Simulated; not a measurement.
**CsCl: biaxial against axial strain**

Aim: for CsCl, strain the cell in the xy plane and along z independently.

Method: DFT LDA, scalar-relativistic, plane waves, PAW.

## (1) The starting structure

The structure is cubic, space group Fm-3m (No. 225). Conventional cell: a = 7.020 Å, b = 7.020 Å, c = 7.020 Å, α = 90.00°, β = 90.00°, γ = 90.00°. Cs (site symmetry m-3m) has 6 Cl at 3.51 Å in its first shell of neighbours. Cl (site symmetry m-3m) is surrounded by 6 Cs at 3.51 Å.

Structure file:

```
Cs Cl
1.0
     0.00000    3.51000    3.51000
     3.51000    0.00000    3.51000
     3.51000    3.51000    0.00000
Cs Cl
1 1
Direct
  0.00000 0.00000 0.00000
  0.50000 0.50000 0.50000
```

The cell is taken as given, not relaxed at this level.

## (2) Zero of energy

Reference values: F = -6552.8607 eV; pressure -1.73 GPa; largest force 0.000 eV/Å; gap on the mesh 4.47 eV. It was computed beforehand with the settings of the runs below.

## (3) Next: biaxial against axial strain

The cell is strained by p along both x and y and by q along z, with fractional coordinates fixed.

## (4) At p = -0.080, q = -0.080

Contents of input.yaml:

```yaml
crystal:
  lattice:
    - [0.0, 3.2292, 3.2292]
    - [3.2292, 0.0, 3.2292]
    - [3.2292, 3.2292, 0.0]
  atoms:
    - { symbol: Cs, position: [0.0, 0.0, 0.0] }
    - { symbol: Cl, position: [0.5, 0.5, 0.5] }
basis:
  ecutwfc: 420
kpoints:
  mp_grid: { grid: [6, 6, 6] }
hamiltonian:
  xc: lda
scf:
  occupations: { method: gaussian, width: 0.05 }
output:
  forces: true
  stress: true
  eigenvalues: true
```

Run with:

```
> dft run input.yaml --threads 1 --pin off --max-ram 2560MiB --backend cpu --events-out ev --progress --plain --runs-dir out
```

Log, cut to the lines that bear on the results:

```text
Warning: RAYON_NUM_THREADS=1 ignored (pool sized by the plan → 1); use --threads N
[...]
Pseudopotentials: kind: paw
Pseudopotential: Cs, paw, valence charge 9, recommended cutoff 420 eV (normal), Cs.paw
Pseudopotential: Cl, paw, valence charge 7, recommended cutoff 420 eV (normal), Cl.paw
Functional definition: SPW92
[...]
Crystal: 2 atoms, lattice volume = 67.346 Å³
Basis set: ecut = 420 eV, 1363 PW (Γ)
Bands: 12, of which v1, the nominal top of the filled ones, is band 8 counted from 1 (7 counted from 0)
Symmetry: 48 space group operations
Space group: Fm-3m (ITA 225), of the structure as read, at distance tolerance 4.1e-5 Å
k-points: 16 of 216
[...]
SCF iter   6: F=-6552.837483 eV  HF=-6552.837483 eV  |F-HF|=6.88e-9  |Δ(HF+E_count)|=   7.76e-9  Δρ=2.97e-6  dr2=8.75e-9  ethr=1.93e-10  ⟨swp⟩=2.4  Hψ=679  notcnv=0
[...]
SCF converged after 6 iterations
Free energy (F): -6552.837483 eV
[...]
E sigma→0 (E₀):  -6552.837483 eV
Fermi energy:    5.374034 eV
[...]
--- Forces (eV/Å), atoms counted from 1 ---
  atom   1  Cs    -0.00000000     0.00000000     0.00000000
  atom   2  Cl     0.00000000    -0.00000000    -0.00000000
[...]
--- Stress (GPa, compression-positive) ---
        3.419996       0.000000      -0.000000
        0.000000       3.419996      -0.000000
       -0.000000      -0.000000       3.419996
  P = ⅓ Tr σ = 3.4200 GPa (34.200 kbar)
--- Band table (eV; the first three rows and the last of 16) ---
  k-point 0: bands = ["-15.7937", "-9.2392", "-2.3764", "-2.3764", "-2.3764", "2.7233", "2.7233", "2.7233", "8.0470", "9.6121", "9.6121", "9.6121"]
[...]
```

Wall time 0.97 s (1 thread of Arm Neoverse V2, shared host); peak memory 0.29 GiB.

## (5) At p = -0.080, q = 0.000

input.yaml, as its differences from that of step 4:

```diff
@@ -2,4 +2,4 @@
   lattice:
-    - [0.0, 3.2292, 3.2292]
-    - [3.2292, 0.0, 3.2292]
+    - [0.0, 3.2292, 3.51]
+    - [3.2292, 0.0, 3.51]
     - [3.2292, 3.2292, 0.0]
```

Run with:

```
> dft run input.yaml --threads 1 --pin off --max-ram 2560MiB --backend cpu --events-out ev --progress --plain --runs-dir out
```

Log, cut to the lines that bear on the results:

```text
[...]
SCF converged after 6 iterations
Free energy (F): -6552.863814 eV
[...]
E sigma→0 (E₀):  -6552.863814 eV
Fermi energy:    4.666568 eV
[...]
--- Forces (eV/Å), atoms counted from 1 ---
  atom   1  Cs     0.00000000     0.00000000     0.00000000
  atom   2  Cl    -0.00000000     0.00000000     0.00000000
[...]
--- Stress (GPa, compression-positive) ---
        2.662528       0.000000       0.000000
        0.000000       2.662528       0.000000
        0.000000       0.000000      -1.095072
  P = ⅓ Tr σ = 1.4100 GPa (14.100 kbar)
--- Band table (eV; the first three rows and the last of 30) ---
  k-point 0: bands = ["-16.6041", "-9.8959", "-3.2676", "-3.2676", "-3.1666", "1.8519", "2.1169", "2.1169", "6.9627", "8.5631", "9.1098", "9.1098"]
[...]
```

Run time: 1.6 s. Hardware: 1 thread of Arm Neoverse V2, shared host; peak memory 0.31 GiB.

## (6) Point p = -0.080, q = 0.080

input.yaml, as its differences from that of step 5:

```diff
@@ -2,4 +2,4 @@
   lattice:
-    - [0.0, 3.2292, 3.51]
-    - [3.2292, 0.0, 3.51]
+    - [0.0, 3.2292, 3.7908]
+    - [3.2292, 0.0, 3.7908]
     - [3.2292, 3.2292, 0.0]
```

Run with:

```
> dft run input.yaml --threads 1 --pin off --max-ram 2560MiB --backend cpu --events-out ev --progress --plain --runs-dir out
```

Log, cut to the lines that bear on the results:

```text
[...]
SCF converged after 6 iterations
Free energy (F): -6552.798035 eV
[...]
E sigma→0 (E₀):  -6552.798035 eV
Fermi energy:    3.904727 eV
[...]
--- Forces (eV/Å), atoms counted from 1 ---
  atom   1  Cs    -0.00000000     0.00000000     0.00000000
  atom   2  Cl     0.00000000    -0.00000000    -0.00000000
[...]
--- Stress (GPa, compression-positive) ---
        2.110901       0.000000      -0.000000
        0.000000       2.110901      -0.000000
       -0.000000      -0.000000      -2.178210
  P = ⅓ Tr σ = 0.6812 GPa (6.812 kbar)
--- Band table (eV; the first three rows and the last of 30) ---
  k-point 0: bands = ["-17.2921", "-10.4476", "-3.9938", "-3.9938", "-3.9194", "1.2491", "1.5791", "1.5791", "6.0372", "7.7171", "8.6989", "8.6989"]
[...]
```

Run time: 1.8 s. Hardware: 1 thread of Arm Neoverse V2, shared host; peak memory 0.32 GiB.

## (7) p = 0.000, q = -0.080

input.yaml, as its differences from that of step 6:

```diff
@@ -2,5 +2,5 @@
   lattice:
-    - [0.0, 3.2292, 3.7908]
-    - [3.2292, 0.0, 3.7908]
-    - [3.2292, 3.2292, 0.0]
+    - [0.0, 3.51, 3.2292]
+    - [3.51, 0.0, 3.2292]
+    - [3.51, 3.51, 0.0]
   atoms:
```

Run with:

```
> dft run input.yaml --threads 1 --pin off --max-ram 2560MiB --backend cpu --events-out ev --progress --plain --runs-dir out
```

Log, cut to the lines that bear on the results:

```text
[...]
SCF converged after 6 iterations
Free energy (F): -6552.872666 eV
[...]
E sigma→0 (E₀):  -6552.872666 eV
Fermi energy:    3.890453 eV
[...]
--- Forces (eV/Å), atoms counted from 1 ---
  atom   1  Cs     0.00000000     0.00000000     0.00000000
  atom   2  Cl    -0.00000000    -0.00000000    -0.00000000
[...]
--- Stress (GPa, compression-positive) ---
       -1.402965       0.000000      -0.000000
        0.000000      -1.402965      -0.000000
       -0.000000      -0.000000       1.923147
  P = ⅓ Tr σ = -0.2943 GPa (-2.943 kbar)
--- Band table (eV; the first three rows and the last of 30) ---
  k-point 0: bands = ["-17.3854", "-10.4755", "-4.1182", "-3.9937", "-3.9937", "1.2965", "1.2965", "1.5739", "6.0722", "8.1017", "8.1017", "8.5994"]
[...]
```

Wall time 1.8 s (1 thread of Arm Neoverse V2, shared host); peak memory 0.32 GiB.

## (8) Point p = 0.000, q = 0.080

input.yaml, as its differences from that of step 7:

```diff
@@ -2,4 +2,4 @@
   lattice:
-    - [0.0, 3.51, 3.2292]
-    - [3.51, 0.0, 3.2292]
+    - [0.0, 3.51, 3.7908]
+    - [3.51, 0.0, 3.7908]
     - [3.51, 3.51, 0.0]
```

Run with:

```
> dft run input.yaml --threads 1 --pin off --max-ram 2560MiB --backend cpu --events-out ev --progress --plain --runs-dir out
```

Log, cut to the lines that bear on the results:

```text
[...]
SCF converged after 6 iterations
Free energy (F): -6552.763895 eV
[...]
E sigma→0 (E₀):  -6552.763895 eV
Fermi energy:    2.497293 eV
[...]
--- Forces (eV/Å), atoms counted from 1 ---
  atom   1  Cs    -0.00000000     0.00000000     0.00000000
  atom   2  Cl     0.00000000     0.00000000    -0.00000000
[...]
--- Stress (GPa, compression-positive) ---
       -1.935695       0.000000       0.000000
        0.000000      -1.935695       0.000000
        0.000000       0.000000      -2.482597
  P = ⅓ Tr σ = -2.1180 GPa (-21.180 kbar)
--- Band table (eV; the first three rows and the last of 30) ---
  k-point 0: bands = ["-18.7814", "-11.4092", "-5.4425", "-5.4425", "-5.4407", "0.2924", "0.3715", "0.3715", "4.6107", "6.8461", "7.2436", "7.2436"]
[...]
```

It took 2 s on 1 thread of Arm Neoverse V2, shared host; peak memory 0.33 GiB.

## (9) Point p = 0.080, q = -0.080

input.yaml, as its differences from that of step 8:

```diff
@@ -2,5 +2,5 @@
   lattice:
-    - [0.0, 3.51, 3.7908]
-    - [3.51, 0.0, 3.7908]
-    - [3.51, 3.51, 0.0]
+    - [0.0, 3.7908, 3.2292]
+    - [3.7908, 0.0, 3.2292]
+    - [3.7908, 3.7908, 0.0]
   atoms:
```

Run with:

```
> dft run input.yaml --threads 1 --pin off --max-ram 2560MiB --backend cpu --events-out ev --progress --plain --runs-dir out
```

Log, cut to the lines that bear on the results:

```text
[...]
SCF converged after 6 iterations
Free energy (F): -6552.701478 eV
[...]
E sigma→0 (E₀):  -6552.701478 eV
Fermi energy:    2.644684 eV
[...]
--- Forces (eV/Å), atoms counted from 1 ---
  atom   1  Cs     0.00000000     0.00000000     0.00000000
  atom   2  Cl     0.00000000    -0.00000000    -0.00000000
[...]
--- Stress (GPa, compression-positive) ---
       -2.386959       0.000000      -0.000000
        0.000000      -2.386959      -0.000000
       -0.000000      -0.000000       0.868024
  P = ⅓ Tr σ = -1.3020 GPa (-13.020 kbar)
--- Band table (eV; the first three rows and the last of 30) ---
  k-point 0: bands = ["-18.6767", "-11.4020", "-5.4657", "-5.3287", "-5.3287", "0.2958", "0.2958", "0.6515", "4.6103", "6.9470", "6.9470", "7.5931"]
[...]
```

Run time: 1.9 s. Hardware: 1 thread of Arm Neoverse V2, shared host; peak memory 0.33 GiB.

## (10) p = 0.080, q = 0.000

input.yaml, as its differences from that of step 9:

```diff
@@ -2,4 +2,4 @@
   lattice:
-    - [0.0, 3.7908, 3.2292]
-    - [3.7908, 0.0, 3.2292]
+    - [0.0, 3.7908, 3.51]
+    - [3.7908, 0.0, 3.51]
     - [3.7908, 3.7908, 0.0]
```

Run with:

```
> dft run input.yaml --threads 1 --pin off --max-ram 2560MiB --backend cpu --events-out ev --progress --plain --runs-dir out
```

Log, cut to the lines that bear on the results:

```text
Warning: RAYON_NUM_THREADS=1 ignored (pool sized by the plan → 1); use --threads N
[...]
[... 4 set-up lines as earlier in the session ...]
[...]
Crystal: 2 atoms, lattice volume = 100.879 Å³
Basis set: ecut = 420 eV, 1995 PW (Γ)
[...]
  atom   1  Cs     0.00000000     0.00000000     0.00000000
  atom   2  Cl     0.00000000     0.00000000     0.00000000
[...]
--- Stress (GPa, compression-positive) ---
       -2.576487       0.000000       0.000000
        0.000000      -2.576487       0.000000
        0.000000       0.000000      -2.155543
  P = ⅓ Tr σ = -2.4362 GPa (-24.362 kbar)
--- Band table (eV; the first three rows and the last of 30) ---
  k-point 0: bands = ["-19.3971", "-11.7874", "-6.0690", "-6.0583", "-6.0583", "-0.0972", "-0.0972", "-0.0170", "4.0071", "6.4895", "6.4895", "6.8499"]
[...]
```

Wall time 2 s (1 thread of Arm Neoverse V2, shared host); peak memory 0.33 GiB.

## (11) At p = 0.080, q = 0.080

input.yaml, as its differences from that of step 10:

```diff
@@ -2,4 +2,4 @@
   lattice:
-    - [0.0, 3.7908, 3.51]
-    - [3.7908, 0.0, 3.51]
+    - [0.0, 3.7908, 3.7908]
+    - [3.7908, 0.0, 3.7908]
     - [3.7908, 3.7908, 0.0]
```

Run with:

```
> dft run input.yaml --threads 1 --pin off --max-ram 2560MiB --backend cpu --events-out ev --progress --plain --runs-dir out
```

Log, cut to the lines that bear on the results:

```text
Warning: RAYON_NUM_THREADS=1 ignored (pool sized by the plan → 1); use --threads N
[...]
[... 4 set-up lines as earlier in the session ...]
[...]
Crystal: 2 atoms, lattice volume = 108.949 Å³
Basis set: ecut = 420 eV, 2109 PW (Γ)
[...]
  atom   1  Cs     0.00000000     0.00000000    -0.00000000
  atom   2  Cl     0.00000000    -0.00000000    -0.00000000
[...]
--- Stress (GPa, compression-positive) ---
       -2.691040       0.000000      -0.000000
        0.000000      -2.691040      -0.000000
       -0.000000       0.000000      -2.691040
  P = ⅓ Tr σ = -2.6910 GPa (-26.910 kbar)
--- Band table (eV; the first three rows and the last of 16) ---
  k-point 0: bands = ["-19.9970", "-12.1165", "-6.6570", "-6.6570", "-6.6570", "-0.4422", "-0.4422", "-0.4422", "3.4678", "6.1200", "6.1200", "6.1200"]
[...]
```

Wall time 1.4 s (1 thread of Arm Neoverse V2, shared host); peak memory 0.31 GiB.

## (12) p = -0.080, q = -0.040

input.yaml, as its differences from that of step 11:

```diff
@@ -2,5 +2,5 @@
   lattice:
-    - [0.0, 3.7908, 3.7908]
-    - [3.7908, 0.0, 3.7908]
-    - [3.7908, 3.7908, 0.0]
+    - [0.0, 3.2292, 3.3696]
+    - [3.2292, 0.0, 3.3696]
+    - [3.2292, 3.2292, 0.0]
   atoms:
```

Run with:

```
> dft run input.yaml --threads 1 --pin off --max-ram 2560MiB --backend cpu --events-out ev --progress --plain --runs-dir out
```

Log, cut to the lines that bear on the results:

```text
[...]
SCF converged after 6 iterations
Free energy (F): -6552.870799 eV
[...]
E sigma→0 (E₀):  -6552.870799 eV
Fermi energy:    5.026061 eV
[...]
--- Forces (eV/Å), atoms counted from 1 ---
  atom   1  Cs     0.00000000     0.00000000     0.00000000
  atom   2  Cl     0.00000000     0.00000000     0.00000000
[...]
--- Stress (GPa, compression-positive) ---
        3.011830       0.000000       0.000000
        0.000000       3.011830       0.000000
        0.000000       0.000000       0.501857
  P = ⅓ Tr σ = 2.1752 GPa (21.752 kbar)
--- Band table (eV; the first three rows and the last of 30) ---
  k-point 0: bands = ["-16.2152", "-9.5830", "-2.8457", "-2.8457", "-2.7694", "2.2400", "2.4112", "2.4112", "7.4915", "9.0584", "9.3477", "9.3477"]
[...]
```

Wall time 1.6 s (1 thread of Arm Neoverse V2, shared host); peak memory 0.31 GiB.

## (13) At p = -0.080, q = 0.040

input.yaml, as its differences from that of step 12:

```diff
@@ -2,4 +2,4 @@
   lattice:
-    - [0.0, 3.2292, 3.3696]
-    - [3.2292, 0.0, 3.3696]
+    - [0.0, 3.2292, 3.6504]
+    - [3.2292, 0.0, 3.6504]
     - [3.2292, 3.2292, 0.0]
@@ -20 +20,5 @@
   eigenvalues: true
+  write_density: true
+  write_potential: true
+  elf: true
+  volumetric_format: npy
```

Run with:

```
> dft run input.yaml --threads 1 --pin off --max-ram 2560MiB --backend cpu --events-out ev --progress --plain --runs-dir out
```

Log, cut to the lines that bear on the results:

```text
Warning: RAYON_NUM_THREADS=1 ignored (pool sized by the plan → 1); use --threads N
[...]
[... 4 set-up lines as earlier in the session ...]
[...]
Crystal: 2 atoms, lattice volume = 76.131 Å³
Basis set: ecut = 420 eV, 1477 PW (Γ)
[...]
  atom   1  Cs     0.00000000     0.00000000     0.00000000
  atom   2  Cl     0.00000000     0.00000000     0.00000000
[...]
--- Stress (GPa, compression-positive) ---
        2.364650       0.000000      -0.000000
        0.000000       2.364650      -0.000000
       -0.000000      -0.000000      -1.880012
  P = ⅓ Tr σ = 0.9498 GPa (9.498 kbar)
--- Band table (eV; the first three rows and the last of 30) ---
  k-point 0: bands = ["-16.9623", "-10.1828", "-3.6485", "-3.6485", "-3.5528", "1.5285", "1.8397", "1.8397", "6.4762", "8.1182", "8.8946", "8.8946"]
[...]
```

Wall time 2.1 s (1 thread of Arm Neoverse V2, shared host); peak memory 0.32 GiB.

Axes a, b and c in the maps are those of this run's conventional cell (a, b, c = 4.567, 4.567, 7.301 Å).

Density in a lattice plane of the grid's cell (edges 4.57 and 7.30 Å, at 0.000 of the third edge), which holds Cs and Cl.

Ten even steps from ' ' (-0.07 e/Å³) to '@' (1.78 e/Å³):
```
--==**++::..          ..::++**==
****++--..              ..--++**
----::..                  ..::--
....                          ..
                                
                                
::::....                  ....::
##**==::..              ..::==**
##@@%%==..              ..==%%@@
  ++@@++::..          ..::++@@++
##@@%%==..              ..==%%@@
##**==::..              ..::==**
::::....                  ....::
                                
                                
....                          ..
----::..                  ..::--
****++--..              ..--++**
--==**++::..          ..::++**==
  ::**++::..          ..::++**::
```
Columns run along the first of these edges and rows up along the second, over one cell in 16 and 20 even steps from the bottom left corner. Atoms in the plane (fractional): Cs at (0.00, 0.00), Cl at (0.00, 0.50).

ELF in the same plane.

Ten even steps from ' ' (0.00) to '@' (0.89):
```
..==@@@@@@++          ++@@@@@@==
@@@@@@@@%%--          --%%@@@@@@
@@@@@@##==..          ..==##@@@@
====--::                  ::--==
                                
==----::..              ..::----
@@%%%%##++::          ::++##%%%%
@@@@@@%%##==          ==##%%@@@@
##%%@@@@%%++..      ..++%%@@@@%%
..++@@@@%%++..      ..++%%@@@@++
##%%@@@@%%++..      ..++%%@@@@%%
@@@@@@%%##==          ==##%%@@@@
@@%%%%##++::          ::++##%%%%
==----::..              ..::----
                                
====--::                  ::--==
@@@@@@##==..          ..==##@@@@
@@@@@@@@%%--          --%%@@@@@@
..==@@@@@@++          ++@@@@@@==
  ..##@@@@++..      ..++@@@@##..
```
Columns run along the first of these edges and rows up along the second, over one cell in 16 and 20 even steps from the bottom left corner. Atoms in the plane (fractional): Cs at (0.00, 0.00), Cl at (0.00, 0.50).

Both are smooth fields of the valence electrons: close to the nuclei they are not physical.

Outside the cores ELF peaks at 0.87 in the shell around Cl, 0.8 Å from Cl.

(Continued in part 2 of 3.)
